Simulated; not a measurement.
# AlH6NSSi: single points with varied inputs

How do the results and run time of AlH6NSSi respond when the settings are drawn wide?

Program: an electronic-structure code, Gaussian basis. Level of theory: the settings change from run to run. These are calculated values, not measurements.

## Step 1: The geometry

The structure was relaxed beforehand with PBE0-D4 in a triple-zeta def2 set.

10 atoms, charge 0, spin multiplicity 1.

Atoms are counted from 1 here; the program's logs count them from 0.

Bond lengths: N1–Si2 1.709 Å, N1–H5 1.007 Å, N1–H6 1.007 Å, Si2–S3 2.159 Å, Si2–H7 1.482 Å, Si2–H8 1.482 Å, S3–Al4 2.172 Å, Al4–H9 1.579 Å, Al4–H10 1.586 Å. Angles: Si2–N1–H5 119.7°, Si2–N1–H6 120.8°, H5–N1–H6 111.4°, N1–Si2–S3 117.2°, N1–Si2–H7 106.7°, N1–Si2–H8 108.6°, S3–Si2–H7 108.8°, S3–Si2–H8 103.7°, H7–Si2–H8 111.9°, Si2–S3–Al4 97.9°, S3–Al4–H9 118.4°, S3–Al4–H10 118.6°, H9–Al4–H10 123.0°.

## Step 2: BHLYP/6-31G*

Input file in.yaml:

```yaml
crystal:
  periodic: [false, false, false]
  atoms:
    - {symbol: N, position_ang: [-0.698564, 1.559711, 0.334324]}
    - {symbol: Si, position_ang: [-1.224706, 0.031357, -0.221994]}
    - {symbol: S, position_ang: [0.120342, -1.070363, -1.501429]}
    - {symbol: Al, position_ang: [1.767768, -1.272995, -0.100992]}
    - {symbol: H, position_ang: [-0.061199, 1.614635, 1.112654]}
    - {symbol: H, position_ang: [-0.561183, 2.322888, -0.308573]}
    - {symbol: H, position_ang: [-1.513999, -0.784282, 0.980933]}
    - {symbol: H, position_ang: [-2.429965, 0.223077, -1.062007]}
    - {symbol: H, position_ang: [3.074442, -2.017309, -0.582378]}
    - {symbol: H, position_ang: [1.610264, -0.658118, 1.352462]}
basis:
  gaussian: {orbitals: "6-31G*"}
hamiltonian: {xc: {name: BHLYP}}
```

On the command line:

```
$ dft run in.yaml --threads 2 --pin off --events-out ev --progress --plain --max-ram 4352MiB
```

What it wrote:

```text
Functional definition: BHLYP
  name "BHLYP"
  cite "Becke, J. Chem. Phys. 98, 1372 (1993) doi:10.1063/1.464304"
  cite "Becke, Phys. Rev. A 38, 3098 (1988) doi:10.1103/PhysRevA.38.3098"
  cite "Lee, Yang & Parr, Phys. Rev. B 37, 785 (1988) doi:10.1103/PhysRevB.37.785"
  parameter a = 0.5
  exchange = (1 - a)*b88_x + a*exact_x
  correlation = lyp_c
825 factors; integrals over basis functions are off by at most 7.8e-4 eV
mean field evaluation 1: about -26893.6728 eV, gradient 4.3e1 eV
mean field evaluation 2: about -26893.5688 eV, gradient 4.3e1 eV
mean field evaluation 4: about -26897.4420 eV, gradient 1.4e0 eV
mean field evaluation 8: about -26897.4895 eV, gradient 1.6e-2 eV
mean field -26897.48952179 eV, -988.4645081525 hartree, gradient 2.6e-5 eV, S^2 0.000000; 0 other end points of the search recorded, 0 dependent functions left out
reference -26897.48971509 eV, -988.4645152561 hartree; 28, 28 occupied and 56, 56 virtual orbitals, 825 factors
Total energy: -26897.48971509 eV, -988.4645152561 hartree
```

It took 1.7 s on 2 threads of Arm Neoverse V1, shared host.

## Step 3: MP2/def2-SVPD

Options: multiplicity 3, coordinates scaled by 0.96, density fitting with def2-universal-jkfit.

Input file in.yaml:

```yaml
crystal:
  periodic: [false, false, false]
  atoms:
    - {symbol: N, position_ang: [-0.670621, 1.497322, 0.320951]}
    - {symbol: Si, position_ang: [-1.175718, 0.030103, -0.213114]}
    - {symbol: S, position_ang: [0.115529, -1.027548, -1.441372]}
    - {symbol: Al, position_ang: [1.697057, -1.222075, -0.096952]}
    - {symbol: H, position_ang: [-0.058751, 1.550049, 1.068147]}
    - {symbol: H, position_ang: [-0.538736, 2.229973, -0.296230]}
    - {symbol: H, position_ang: [-1.453439, -0.752911, 0.941696]}
    - {symbol: H, position_ang: [-2.332766, 0.214154, -1.019527]}
    - {symbol: H, position_ang: [2.951464, -1.936617, -0.559083]}
    - {symbol: H, position_ang: [1.545854, -0.631793, 1.298363]}
basis:
  gaussian: {orbitals: def2-SVPD, fitting: {mean_field: def2-universal-jkfit}}
magnetization: {spin_polarized: true, initial_magnetization: 2}
hamiltonian: {xc: {name: HF}}
correlation: {method: mp2}
output: {forces: true}
```

Launched as before.

What it wrote:

```text
Functional definition: HF
  name "HF"
  cite "Fock, Z. Phys. 61, 126 (1930) doi:10.1007/BF01340294"
  parent pbe
  exchange = exact_x
  correlation = 0
569 factors; integrals over basis functions are off by at most 3.7e-1 eV
mean field evaluation 1: about -26823.7156 eV, gradient 2.2e1 eV
mean field evaluation 2: about -26826.3924 eV, gradient 1.1e1 eV
mean field evaluation 4: about -26827.4790 eV, gradient 1.7e0 eV
mean field evaluation 8: about -26827.6951 eV, gradient 2.9e-1 eV
mean field evaluation 16: about -26827.5557 eV, gradient 1.3e0 eV
mean field evaluation 32: about -26826.6938 eV, gradient 1.4e-3 eV
mean field evaluation 64: about -26827.7094 eV, gradient 3.1e-3 eV
mean field -26827.70944393 eV, -985.9001375898 hartree, gradient 2.6e-6 eV, S^2 2.027810; 9 other end points of the search recorded, 0 dependent functions left out
16 core orbitals not correlated: weight in the atoms' cores, before any rotation towards them, 1.000 or more for the frozen orbitals, at most 0.000 for the correlated occupied ones
reference -26827.70944393 eV, -985.9001375898 hartree; 13, 11 occupied and 114, 116 virtual orbitals, 569 factors
second order -12.82406385 eV of doubles, -0.00000000 eV of singles
the calculation of the forces begins
Total energy: -26840.53350778 eV, -986.3714132440 hartree
Atom 0 at    -0.670621     1.497322     0.320951 Å, force    -0.539456     0.456184     0.210945 eV/Å
Atom 1 at    -1.175718     0.030103    -0.213114 Å, force    -2.385048    -0.371946     0.628230 eV/Å
Atom 2 at     0.115529    -1.027548    -1.441372 Å, force    -1.864795    -0.821781    -4.266185 eV/Å
Atom 3 at     1.697057    -1.222075    -0.096952 Å, force     3.750812    -0.636380     2.822891 eV/Å
Atom 4 at    -0.058751     1.550049     1.068147 Å, force     1.664225     0.173405     2.021706 eV/Å
Atom 5 at    -0.538736     2.229973    -0.296230 Å, force     0.255040     2.074215    -1.537916 eV/Å
Atom 6 at    -1.453439    -0.752911     0.941696 Å, force    -0.037288    -1.082320     0.798321 eV/Å
Atom 7 at    -2.332766     0.214154    -1.019527 Å, force    -0.951071     0.133170    -0.817555 eV/Å
Atom 8 at     2.951464    -1.936617    -0.559083 Å, force     0.642597    -0.489979    -0.603251 eV/Å
Atom 9 at     1.545854    -0.631793     1.298363 Å, force    -0.535015     0.565433     0.742814 eV/Å
Dipole moment:    -0.848825     0.558332    -0.377216 e Å
```

It took 14 s on 2 threads of Arm Neoverse V1, shared host; peak memory 0.31 GiB.

Largest force 4.737 eV/Å, dipole 5.21 D, ⟨S²⟩ 2.028.

## Step 4: revPBE0/def2-mTZVP

Options: unrestricted orbitals, D3(BJ) dispersion.

Input file in.yaml:

```yaml
crystal:
  periodic: [false, false, false]
  atoms:
    - {symbol: N, position_ang: [-0.698564, 1.559711, 0.334324]}
    - {symbol: Si, position_ang: [-1.224706, 0.031357, -0.221994]}
    - {symbol: S, position_ang: [0.120342, -1.070363, -1.501429]}
    - {symbol: Al, position_ang: [1.767768, -1.272995, -0.100992]}
    - {symbol: H, position_ang: [-0.061199, 1.614635, 1.112654]}
    - {symbol: H, position_ang: [-0.561183, 2.322888, -0.308573]}
    - {symbol: H, position_ang: [-1.513999, -0.784282, 0.980933]}
    - {symbol: H, position_ang: [-2.429965, 0.223077, -1.062007]}
    - {symbol: H, position_ang: [3.074442, -2.017309, -0.582378]}
    - {symbol: H, position_ang: [1.610264, -0.658118, 1.352462]}
basis:
  gaussian: {orbitals: def2-mTZVP}
magnetization: {spin_polarized: true, initial_magnetization: 0}
hamiltonian: {xc: {name: revPBE0}, dispersion: d3bj}
output: {forces: true}
```

Launched as before.

What it wrote:

```text
Functional definition: revPBE0
  name "revPBE0"
  cite "Zhang & Yang, Phys. Rev. Lett. 80, 890 (1998) doi:10.1103/PhysRevLett.80.890"
  cite "Adamo & Barone, J. Chem. Phys. 110, 6158 (1999) doi:10.1063/1.478522"
  cite "Perdew, Burke & Ernzerhof, Phys. Rev. Lett. 77, 3865 (1996) doi:10.1103/PhysRevLett.77.3865"
  parameter a = 0.25
  parameter kappa = 1.245
  parameter beta = 0.06672455060314922
  exchange = (1 - a)*pbe_x(kappa = kappa, mu = beta*pi^2/3) + a*exact_x
  correlation = pbe_c(beta = beta)
940 factors; integrals over basis functions are off by at most 1.0e-3 eV
mean field evaluation 1: about -26889.1096 eV, gradient 4.0e1 eV
mean field evaluation 2: about -26881.5594 eV, gradient 5.5e1 eV
mean field evaluation 4: about -26895.2203 eV, gradient 2.8e0 eV
mean field evaluation 8: about -26895.2914 eV, gradient 9.3e-2 eV
mean field evaluation 16: about -26895.2915 eV, gradient 5.5e-5 eV
mean field -26895.29147651 eV, -988.3837314786 hartree, gradient 5.5e-5 eV, S^2 0.000000; 0 other end points of the search recorded, 0 dependent functions left out
the calculation of the forces begins
reference -26895.29152143 eV, -988.3837331290 hartree; 28, 28 occupied and 75, 75 virtual orbitals, 940 factors
Total energy: -26895.81801570 eV, -988.4030814369 hartree
Atom 0 at    -0.698564     1.559711     0.334324 Å, force     0.012827     0.098817     0.097996 eV/Å
Atom 1 at    -1.224706     0.031357    -0.221994 Å, force    -0.277843    -0.143981    -0.065267 eV/Å
Atom 2 at     0.120342    -1.070363    -1.501429 Å, force     0.033292    -0.065384    -0.124945 eV/Å
Atom 3 at     1.767768    -1.272995    -0.100992 Å, force     0.115600    -0.035286     0.029972 eV/Å
Atom 4 at    -0.061199     1.614635     1.112654 Å, force     0.064845     0.047075     0.062749 eV/Å
Atom 5 at    -0.561183     2.322888    -0.308573 Å, force     0.029069     0.085931    -0.046026 eV/Å
Atom 6 at    -1.513999    -0.784282     0.980933 Å, force     0.012617     0.001968     0.023850 eV/Å
Atom 7 at    -2.429965     0.223077    -1.062007 Å, force    -0.006394     0.009785     0.003698 eV/Å
Atom 8 at     3.074442    -2.017309    -0.582378 Å, force     0.040962    -0.025762    -0.017919 eV/Å
Atom 9 at     1.610264    -0.658118     1.352462 Å, force    -0.024975     0.026837     0.035892 eV/Å
Dipole moment:     0.186447     0.294271     0.243712 e Å
```

It took 4.1 s on 2 threads of Arm Neoverse V1, shared host; peak memory 0.28 GiB.

Largest force 0.320 eV/Å, dipole 2.04 D, ⟨S²⟩ 0.000.

## Step 5: wB97X-V/def2-TZVPP

Set apart from the defaults: high accuracy, the search for lower states set to full.

in.yaml: that of step 4 with these lines changed.

```diff
@@ -14,5 +14,6 @@
 basis:
-  gaussian: {orbitals: def2-mTZVP}
-magnetization: {spin_polarized: true, initial_magnetization: 0}
-hamiltonian: {xc: {name: revPBE0}, dispersion: d3bj}
+  gaussian: {orbitals: def2-TZVPP}
+hamiltonian: {xc: {name: wB97X-V}}
+accuracy: high
+scf: {lower_state_search: full}
 output: {forces: true}
```

The command is unchanged.

What it wrote:

```text
Functional definition: wB97X-V
  name "wB97X-V"
  cite "Mardirossian & Head-Gordon, Phys. Chem. Chem. Phys. 16, 9904 (2014) doi:10.1039/C3CP54374A"
  cite "Becke, J. Chem. Phys. 107, 8554 (1997) doi:10.1063/1.475007"
  cite "Vydrov & Van Voorhis, J. Chem. Phys. 133, 244103 (2010) doi:10.1063/1.3521275"
  parameter omega = 0.3/bohr
  parameter cx = 0.167
  parameter cx1 = 0.603
  parameter cx2 = 1.194
  parameter css0 = 0.556
  parameter css1 = -0.257
  parameter cos0 = 1.219
  parameter cos1 = -1.850
  parameter b = 6.0
  parameter c = 0.01
  exchange = spin_sum(e_x_unif_sr(omega)*poly(b97_u_x, 1 - cx, cx1, cx2)) + cx*exact_x_sr(omega) + exact_x_lr(omega)
  correlation = spin_sum(e_c_pw_same_spin*poly(b97_u_same, css0, css1))
      + integral(e_c_pw_opposite_spin*poly(b97_u_opposite, cos0, cos1)) + vv10(b, c)
4176 factors; integrals over basis functions are off by at most 1.6e-8 eV
577 factors; integrals over basis functions are off by at most 2.3e-9 eV
mean field evaluation 1: about -26892.7891 eV, gradient 4.7e1 eV
mean field evaluation 2: about -26892.8710 eV, gradient 4.7e1 eV
mean field evaluation 4: about -26897.1808 eV, gradient 3.2e0 eV
mean field evaluation 8: about -26897.2182 eV, gradient 2.1e-1 eV
mean field evaluation 16: about -26897.2183 eV, gradient 7.2e-4 eV
mean field -26897.21832902 eV, -988.4545420019 hartree, gradient 5.8e-8 eV, S^2 0.000000; 0 other end points of the search recorded, 0 dependent functions left out
the calculation of the forces begins
reference -26897.21832880 eV, -988.4545419941 hartree; 28, 28 occupied and 213, 213 virtual orbitals, 4176 factors
Total energy: -26897.21832880 eV, -988.4545419941 hartree
Atom 0 at    -0.698564     1.559711     0.334324 Å, force     0.049332     0.032171     0.006038 eV/Å
Atom 1 at    -1.224706     0.031357    -0.221994 Å, force    -0.131805    -0.131567    -0.082161 eV/Å
Atom 2 at     0.120342    -1.070363    -1.501429 Å, force     0.011941     0.043125     0.092312 eV/Å
Atom 3 at     1.767768    -1.272995    -0.100992 Å, force     0.049097    -0.027482    -0.016132 eV/Å
Atom 4 at    -0.061199     1.614635     1.112654 Å, force     0.015703     0.027640     0.031574 eV/Å
Atom 5 at    -0.561183     2.322888    -0.308573 Å, force     0.004568     0.038696    -0.007304 eV/Å
Atom 6 at    -1.513999    -0.784282     0.980933 Å, force     0.013382     0.014469    -0.031982 eV/Å
Atom 7 at    -2.429965     0.223077    -1.062007 Å, force     0.028761    -0.005251     0.032194 eV/Å
Atom 8 at     3.074442    -2.017309    -0.582378 Å, force    -0.045854     0.029228     0.029346 eV/Å
Atom 9 at     1.610264    -0.658118     1.352462 Å, force     0.004874    -0.021029    -0.053885 eV/Å
Dipole moment:     0.165860     0.272491     0.196725 e Å
```

Wall time 1.9 min (2 threads of Arm Neoverse V1, shared host); peak memory 2 GiB.

Largest force 0.204 eV/Å, dipole 1.80 D.

## Step 6: r2SCAN0/cc-pVDZ

Set apart from the defaults: D3(BJ) with three-body dispersion, relativity set to scalar.

in.yaml: that of step 5 with these lines changed.

```diff
@@ -14,6 +14,4 @@
 basis:
-  gaussian: {orbitals: def2-TZVPP}
-hamiltonian: {xc: {name: wB97X-V}}
-accuracy: high
-scf: {lower_state_search: full}
+  gaussian: {orbitals: cc-pVDZ}
+hamiltonian: {xc: {name: r2SCAN0}, dispersion: d3bjatm, pseudopotentials: {relativity: scalar}}
 output: {forces: true}
```

Same command.

What it wrote:

```text
Functional definition: r2SCAN0
  name "r2SCAN0"
  cite "Bursch, Neugebauer, Ehlert & Grimme, J. Chem. Phys. 156, 134105 (2022) doi:10.1063/5.0086040"
  cite "Furness, Kaplan, Ning, Perdew & Sun, J. Phys. Chem. Lett. 11, 8208 (2020) doi:10.1021/acs.jpclett.0c02405"
  cite "Furness, Kaplan, Ning, Perdew & Sun, J. Phys. Chem. Lett. 11, 9248 (2020) doi:10.1021/acs.jpclett.0c03077"
  parent r2scan
  parameter a = 0.25
  parameter k0 = 0.174
  parameter k1 = 0.065
  parameter a1 = 4.9479
  exchange = (1 - a)*r2scan_x(k0 = k0, k1 = k1, a1 = a1) + a*exact_x
  correlation = r2scan_c
949 factors; integrals over basis functions are off by at most 1.4e-3 eV
mean field evaluation 1: about -26944.0617 eV, gradient 4.7e1 eV
mean field evaluation 2: about -26940.8896 eV, gradient 5.8e1 eV
mean field evaluation 4: about -26948.4285 eV, gradient 2.2e0 eV
mean field evaluation 8: about -26948.6025 eV, gradient 2.0e-1 eV
mean field evaluation 16: about -26948.6026 eV, gradient 4.3e-5 eV
mean field -26948.60261431 eV, -990.3428796569 hartree, gradient 4.2e-5 eV, S^2 0.000000; 0 other end points of the search recorded, 0 dependent functions left out
the calculation of the forces begins
reference -26948.60262518 eV, -990.3428800564 hartree; 28, 28 occupied and 70, 70 virtual orbitals, 949 factors
Total energy: -26948.68923221 eV, -990.3460628062 hartree
Relativity: scalar
Atom 0 at    -0.698564     1.559711     0.334324 Å, force    -0.056783     0.315904     0.181272 eV/Å
Atom 1 at    -1.224706     0.031357    -0.221994 Å, force    -0.285326    -0.209136     0.008345 eV/Å
Atom 2 at     0.120342    -1.070363    -1.501429 Å, force     0.048478    -0.137167    -0.307226 eV/Å
Atom 3 at     1.767768    -1.272995    -0.100992 Å, force     0.193134    -0.026352     0.125940 eV/Å
Atom 4 at    -0.061199     1.614635     1.112654 Å, force     0.120997     0.012218     0.066206 eV/Å
Atom 5 at    -0.561183     2.322888    -0.308573 Å, force     0.068149     0.084490    -0.087438 eV/Å
Atom 6 at    -1.513999    -0.784282     0.980933 Å, force    -0.017706    -0.049853     0.073909 eV/Å
Atom 7 at    -2.429965     0.223077    -1.062007 Å, force    -0.068842     0.013286    -0.057815 eV/Å
Atom 8 at     3.074442    -2.017309    -0.582378 Å, force     0.003651    -0.005855    -0.003942 eV/Å
Atom 9 at     1.610264    -0.658118     1.352462 Å, force    -0.005752     0.002465     0.000749 eV/Å
Dipole moment:     0.148163     0.316538     0.227146 e Å
```

Run time: 5.5 s. Hardware: 2 threads of Arm Neoverse V1, shared host.

Largest force 0.369 eV/Å, dipole 2.00 D.

## Step 7: wPBEh/x2c-TZVPPall

Options: density fitting with def2-universal-jkfit.

in.yaml: that of step 6 with these lines changed.

```diff
@@ -14,4 +14,4 @@
 basis:
-  gaussian: {orbitals: cc-pVDZ}
-hamiltonian: {xc: {name: r2SCAN0}, dispersion: d3bjatm, pseudopotentials: {relativity: scalar}}
+  gaussian: {orbitals: x2c-TZVPPall, fitting: {mean_field: def2-universal-jkfit}}
+hamiltonian: {xc: {name: wPBEh}}
 output: {forces: true}
```

Launched as before.

What it wrote:

```text
Functional definition: wPBEh
  name "wPBEh"
  cite "Heyd, Scuseria & Ernzerhof, J. Chem. Phys. 118, 8207 (2003) doi:10.1063/1.1564060"
  cite "Krukau, Vydrov, Izmaylov & Scuseria, J. Chem. Phys. 125, 224106 (2006) doi:10.1063/1.2404663"
  cite "Heyd & Scuseria, J. Chem. Phys. 120, 7274 (2004) doi:10.1063/1.1668634"
  cite "Ernzerhof & Perdew, J. Chem. Phys. 109, 3313 (1998) doi:10.1063/1.476928"
  cite "Perdew, Burke & Ernzerhof, Phys. Rev. Lett. 77, 3865 (1996) doi:10.1103/PhysRevLett.77.3865"
  parent pbe
  parameter a = 0.25
  parameter omega = 0.11/bohr
  exchange = wpbe_x - a*pbe_x_sr(omega) + a*exact_x_sr(omega)
  correlation = pbe_c
569 factors; integrals over basis functions are off by at most 1.3e0 eV
569 factors; integrals over basis functions are off by at most 1.8e-7 eV
mean field evaluation 1: about -26943.0022 eV, gradient 6.0e1 eV
mean field evaluation 2: about -26900.7135 eV, gradient 1.2e2 eV
mean field evaluation 4: about -26949.6851 eV, gradient 1.1e1 eV
mean field evaluation 8: about -26949.9755 eV, gradient 2.4e-1 eV
mean field evaluation 16: about -26949.9756 eV, gradient 7.3e-5 eV
mean field -26949.97564549 eV, -990.3933376223 hartree, gradient 7.3e-5 eV, S^2 0.000000; 0 other end points of the search recorded, 0 dependent functions left out
the calculation of the forces begins
reference -26949.97569467 eV, -990.3933394294 hartree; 28, 28 occupied and 213, 213 virtual orbitals, 569 factors
Total energy: -26949.97569467 eV, -990.3933394294 hartree
Relativity: scalar
Atom 0 at    -0.698564     1.559711     0.334324 Å, force     0.005879     0.036768     0.012891 eV/Å
Atom 1 at    -1.224706     0.031357    -0.221994 Å, force    -0.039865    -0.003627     0.013900 eV/Å
Atom 2 at     0.120342    -1.070363    -1.501429 Å, force     0.017830    -0.021489    -0.021957 eV/Å
Atom 3 at     1.767768    -1.272995    -0.100992 Å, force     0.032910    -0.011823     0.015048 eV/Å
Atom 4 at    -0.061199     1.614635     1.112654 Å, force    -0.024878     0.011912    -0.042472 eV/Å
Atom 5 at    -0.561183     2.322888    -0.308573 Å, force     0.004156    -0.029318     0.039008 eV/Å
Atom 6 at    -1.513999    -0.784282     0.980933 Å, force    -0.001413     0.020121    -0.019861 eV/Å
Atom 7 at    -2.429965     0.223077    -1.062007 Å, force     0.018513    -0.001422     0.017425 eV/Å
Atom 8 at     3.074442    -2.017309    -0.582378 Å, force    -0.024713     0.014832     0.011553 eV/Å
Atom 9 at     1.610264    -0.658118     1.352462 Å, force     0.011582    -0.015954    -0.025534 eV/Å
Dipole moment:     0.150512     0.275592     0.180654 e Å
```

It took 6.5 s on 2 threads of Arm Neoverse V1, shared host; peak memory 0.59 GiB.

Largest force 0.051 eV/Å, dipole 1.74 D.

## Step 8: BHLYP/6-31G*

Options: D3(BJ) with three-body dispersion.

in.yaml: that of step 7 with these lines changed.

```diff
@@ -14,4 +14,4 @@
 basis:
-  gaussian: {orbitals: x2c-TZVPPall, fitting: {mean_field: def2-universal-jkfit}}
-hamiltonian: {xc: {name: wPBEh}}
+  gaussian: {orbitals: "6-31G*"}
+hamiltonian: {xc: {name: BHLYP}, dispersion: d3bjatm}
 output: {forces: true}
```

Same command.

What it wrote:

```text
Functional definition: BHLYP
  name "BHLYP"
  cite "Becke, J. Chem. Phys. 98, 1372 (1993) doi:10.1063/1.464304"
  cite "Becke, Phys. Rev. A 38, 3098 (1988) doi:10.1103/PhysRevA.38.3098"
  cite "Lee, Yang & Parr, Phys. Rev. B 37, 785 (1988) doi:10.1103/PhysRevB.37.785"
  parameter a = 0.5
  exchange = (1 - a)*b88_x + a*exact_x
  correlation = lyp_c
825 factors; integrals over basis functions are off by at most 7.8e-4 eV
mean field evaluation 1: about -26893.6728 eV, gradient 4.3e1 eV
mean field evaluation 2: about -26893.5688 eV, gradient 4.3e1 eV
mean field evaluation 4: about -26897.4420 eV, gradient 1.4e0 eV
mean field evaluation 8: about -26897.4895 eV, gradient 1.6e-2 eV
mean field -26897.48952179 eV, -988.4645081525 hartree, gradient 2.6e-5 eV, S^2 0.000000; 0 other end points of the search recorded, 0 dependent functions left out
the calculation of the forces begins
reference -26897.48971509 eV, -988.4645152561 hartree; 28, 28 occupied and 56, 56 virtual orbitals, 825 factors
Total energy: -26897.89155303 eV, -988.4792825282 hartree
Atom 0 at    -0.698564     1.559711     0.334324 Å, force     0.216060     0.148815     0.047107 eV/Å
Atom 1 at    -1.224706     0.031357    -0.221994 Å, force    -0.413582    -0.112291    -0.058494 eV/Å
Atom 2 at     0.120342    -1.070363    -1.501429 Å, force     0.049697     0.026466     0.125193 eV/Å
Atom 3 at     1.767768    -1.272995    -0.100992 Å, force     0.170470    -0.062555     0.007215 eV/Å
Atom 4 at    -0.061199     1.614635     1.112654 Å, force    -0.114711     0.009457    -0.128409 eV/Å
Atom 5 at    -0.561183     2.322888    -0.308573 Å, force    -0.035540    -0.122127     0.116522 eV/Å
Atom 6 at    -1.513999    -0.784282     0.980933 Å, force     0.055513     0.118276    -0.169752 eV/Å
Atom 7 at    -2.429965     0.223077    -1.062007 Å, force     0.176401    -0.023634     0.138465 eV/Å
Atom 8 at     3.074442    -2.017309    -0.582378 Å, force    -0.098432     0.057015     0.046331 eV/Å
Atom 9 at     1.610264    -0.658118     1.352462 Å, force    -0.005874    -0.039421    -0.124178 eV/Å
Dipole moment:     0.185681     0.316105     0.283297 e Å
```

Wall time 2.4 s (2 threads of Arm Neoverse V1, shared host).

Largest force 0.433 eV/Å, dipole 2.23 D.

(Part 1 of 2 ends here.)
